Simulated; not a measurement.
# YTl: biaxial against axial strain, part 2 of 2

The task, for YTl: map the energy over biaxial and axial strain.

DFT PBE, scalar-relativistic, plane waves, PAW.

## Step 14: At p = -0.040, q = -0.080

Contents of input.yaml:

```yaml
crystal:
  lattice:
    - [3.60096, 0.0, 0.0]
    - [0.0, 3.60096, 0.0]
    - [0.0, 0.0, 3.45092]
  atoms:
    - { symbol: "Y", position: [0.5, 0.5, 0.5] }
    - { symbol: Tl, position: [0.0, 0.0, 0.0] }
basis:
  ecutwfc: 420
kpoints:
  mp_grid: { grid: [12, 12, 12] }
hamiltonian:
  xc: pbe
scf:
  occupations: { method: gaussian, width: 0.15 }
output:
  forces: true
  stress: true
  eigenvalues: true
```

On the command line:

```console
dft run input.yaml --threads 1 --pin off --max-ram 1228MiB --backend cpu --events-out ev --progress --plain --runs-dir out
```

The log of the run (excerpt; [...] marks lines left out):

```text
Warning: RAYON_NUM_THREADS=1 ignored (pool sized by the plan → 1); use --threads N
[...]
Pseudopotentials: kind: paw
Pseudopotential: Y, paw, valence charge 11, recommended cutoff 420 eV (normal), Y.paw
Pseudopotential: Tl, paw, valence charge 13, recommended cutoff 420 eV (normal), Tl.paw
Functional definition: PBE
[...]
Crystal: 2 atoms, lattice volume = 44.748 Å³
Basis set: ecut = 420 eV, 875 PW (Γ), exchange–correlation on 50×50×48 points (8 copies of the dense FFT grid, shifted against one another)
Bands: 16, of which v1, the nominal top of the filled ones, is band 12 counted from 1 (11 counted from 0)
Symmetry: 16 space group operations
Space group: P4/mmm (ITA 123), of the structure as read, at distance tolerance 3.6e-5 Å
k-points: 196 of 1728
[...]
SCF iter   1: F=—  HF=-15293.109946 eV  |F-HF|=—  |Δ(HF+E_count)|=         —  Δρ=2.98e-3  dr2=9.48e-3  ethr=1.77e-3  ⟨swp⟩=5.0  Hψ=14185  notcnv=0
[...]
SCF iter   6: F=-15293.105784 eV  HF=-15293.105784 eV  |F-HF|=8.30e-9  |Δ(HF+E_count)|=   1.40e-7  Δρ=7.59e-6  dr2=2.16e-8  ethr=4.17e-10  ⟨swp⟩=5.0  Hψ=13698  notcnv=0
[...]
SCF converged after 6 iterations
Free energy (F): -15293.105784 eV
[...]
E sigma→0 (E₀):  -15293.100331 eV
Entropy (-TS):   -0.010906 eV (-5.453 meV/atom)
Fermi energy:    14.628068 eV
[...]
--- Forces (eV/Å), atoms counted from 1 ---
  atom   1  Y      0.00000000    -0.00000000     0.00000000
  atom   2  Tl     0.00000000     0.00000000     0.00000000
[...]
--- Stress (GPa, compression-positive) ---
       17.816117       0.000000       0.000000
        0.000000      17.816117       0.000000
        0.000000       0.000000      19.026830
  P = ⅓ Tr σ = 18.2197 GPa (182.197 kbar)
--- Band table (eV; the first three rows and the last of 196) ---
  k-point 0: bands = ["-27.8495", "-7.8166", "-7.8166", "-7.7287", "2.4616", "2.5168", "2.8758", "2.9245", "2.9245", "4.8477", "14.4534", "14.4824", "18.0624", "18.0624", "18.7320", "18.9864"]
[...]
```

Run time: 8.1 s. Hardware: 1 thread of an Arm CPU, shared host; peak memory 0.39 GiB.

## Step 15: p = -0.040, q = 0.000

Edit input.yaml of step 14 so:

```diff
@@ -4,3 +4,3 @@
     - [0.0, 3.60096, 0.0]
-    - [0.0, 0.0, 3.45092]
+    - [0.0, 0.0, 3.751]
   atoms:
```

On the command line:

```console
dft run input.yaml --threads 1 --pin off --max-ram 1228MiB --backend cpu --events-out ev --progress --plain --runs-dir out
```

The log of the run (excerpt; [...] marks lines left out):

```text
Warning: RAYON_NUM_THREADS=1 ignored (pool sized by the plan → 1); use --threads N
[...]
Pseudopotentials: kind: paw
Pseudopotential: Y, paw, valence charge 11, recommended cutoff 420 eV (normal), Y.paw
Pseudopotential: Tl, paw, valence charge 13, recommended cutoff 420 eV (normal), Tl.paw
Functional definition: PBE
[...]
Crystal: 2 atoms, lattice volume = 48.639 Å³
Basis set: ecut = 420 eV, 957 PW (Γ), exchange–correlation on 50×50×54 points (8 copies of the dense FFT grid, shifted against one another)
Bands: 16, of which v1, the nominal top of the filled ones, is band 12 counted from 1 (11 counted from 0)
Symmetry: 16 space group operations
Space group: P4/mmm (ITA 123), of the structure as read, at distance tolerance 3.7e-5 Å
k-points: 196 of 1728
[...]
SCF iter   1: F=—  HF=-15293.432999 eV  |F-HF|=—  |Δ(HF+E_count)|=         —  Δρ=3.01e-3  dr2=1.12e-2  ethr=1.77e-3  ⟨swp⟩=5.0  Hψ=13920  notcnv=0
[...]
SCF iter   6: F=-15293.428331 eV  HF=-15293.428331 eV  |F-HF|=5.99e-9  |Δ(HF+E_count)|=   7.24e-9  Δρ=4.78e-6  dr2=1.36e-8  ethr=4.17e-10  ⟨swp⟩=5.0  Hψ=13885  notcnv=0
[...]
SCF converged after 6 iterations
Free energy (F): -15293.428331 eV
[...]
E sigma→0 (E₀):  -15293.421983 eV
Entropy (-TS):   -0.012696 eV (-6.348 meV/atom)
Fermi energy:    13.327704 eV
[...]
--- Forces (eV/Å), atoms counted from 1 ---
  atom   1  Y      0.00000000     0.00000000     0.00000000
  atom   2  Tl    -0.00000000    -0.00000000     0.00000000
[...]
--- Stress (GPa, compression-positive) ---
        9.047087       0.000000       0.000000
        0.000000       9.047087       0.000000
        0.000000       0.000000       8.501800
  P = ⅓ Tr σ = 8.8653 GPa (88.653 kbar)
--- Band table (eV; the first three rows and the last of 196) ---
  k-point 0: bands = ["-29.4404", "-9.4177", "-9.3515", "-9.3515", "1.3647", "1.4033", "1.6959", "1.6959", "1.7287", "3.9184", "13.1612", "13.1631", "16.1728", "16.9855", "16.9855", "17.1322"]
[...]
```

It took 8.8 s on 1 thread of an Arm CPU, shared host; peak memory 0.4 GiB.

## Step 16: At p = -0.040, q = 0.080

Edit input.yaml of step 15 so:

```diff
@@ -4,3 +4,3 @@
     - [0.0, 3.60096, 0.0]
-    - [0.0, 0.0, 3.751]
+    - [0.0, 0.0, 4.05108]
   atoms:
```

On the command line:

```console
dft run input.yaml --threads 1 --pin off --max-ram 1228MiB --backend cpu --events-out ev --progress --plain --runs-dir out
```

The log of the run (excerpt; [...] marks lines left out):

```text
[...]
SCF converged after 6 iterations
Free energy (F): -15293.560970 eV
[...]
E sigma→0 (E₀):  -15293.553401 eV
Entropy (-TS):   -0.015137 eV (-7.569 meV/atom)
Fermi energy:    12.126050 eV
[...]
--- Forces (eV/Å), atoms counted from 1 ---
  atom   1  Y     -0.00000000    -0.00000000     0.00000000
  atom   2  Tl     0.00000000     0.00000000     0.00000000
[...]
--- Stress (GPa, compression-positive) ---
        2.589261       0.000000       0.000000
        0.000000       2.589261       0.000000
        0.000000       0.000000       2.834292
  P = ⅓ Tr σ = 2.6709 GPa (26.709 kbar)
--- Band table (eV; the first three rows and the last of 196) ---
  k-point 0: bands = ["-30.8514", "-10.8579", "-10.7200", "-10.7200", "0.3789", "0.4713", "0.6843", "0.6843", "0.7469", "3.1325", "11.9184", "11.9978", "13.9194", "15.5918", "15.5918", "16.0901"]
[...]
```

Run time: 11 s. Hardware: 1 thread of an Arm CPU, shared host; peak memory 0.42 GiB.

## Step 17: The scan collected

Energy above the undisturbed cell in meV/atom; points alike by symmetry are filled in, and a dash was not computed:

```
 p \ q  -0.080  -0.040  0.000  0.040  0.080
-0.080   507.9   354.8  237.8  147.0   80.5
-0.040   232.6       –   71.3      –    5.0
 0.000    81.9       –    0.0      –    0.7
 0.040       –       –      –      –      –
 0.080    32.6       –   51.6      –  135.2
```

Pressure in GPa:

```csv
p \ q,-0.080,-0.040,0.000,0.040,0.080
-0.080,31.3,24.3,18.4,13.5,9.4
-0.040,18.2,–,8.9,–,2.7
0.000,9.1,–,2.5,–,-1.8
0.040,–,–,–,–,–
0.080,-1.3,–,-4.7,–,-6.7
```

## Step 18: What came out

The summary covers parts 1 to 2.

```
                         quantity                                        value
                    highest point  507.9 meV/atom at (p, q) = (-0.080, -0.080)
lowest point away from the origin               0.7 meV/atom at (0.000, 0.080)
```

The undisturbed cell is the lowest computed point. At |p| = |q| = 0.080, points where p and q have the same sign cost 321.5 meV/atom on average, those of opposite sign 56.6: stretching in the plane is cheaper with a contraction along z. The runs treat Tl without spin-orbit coupling.
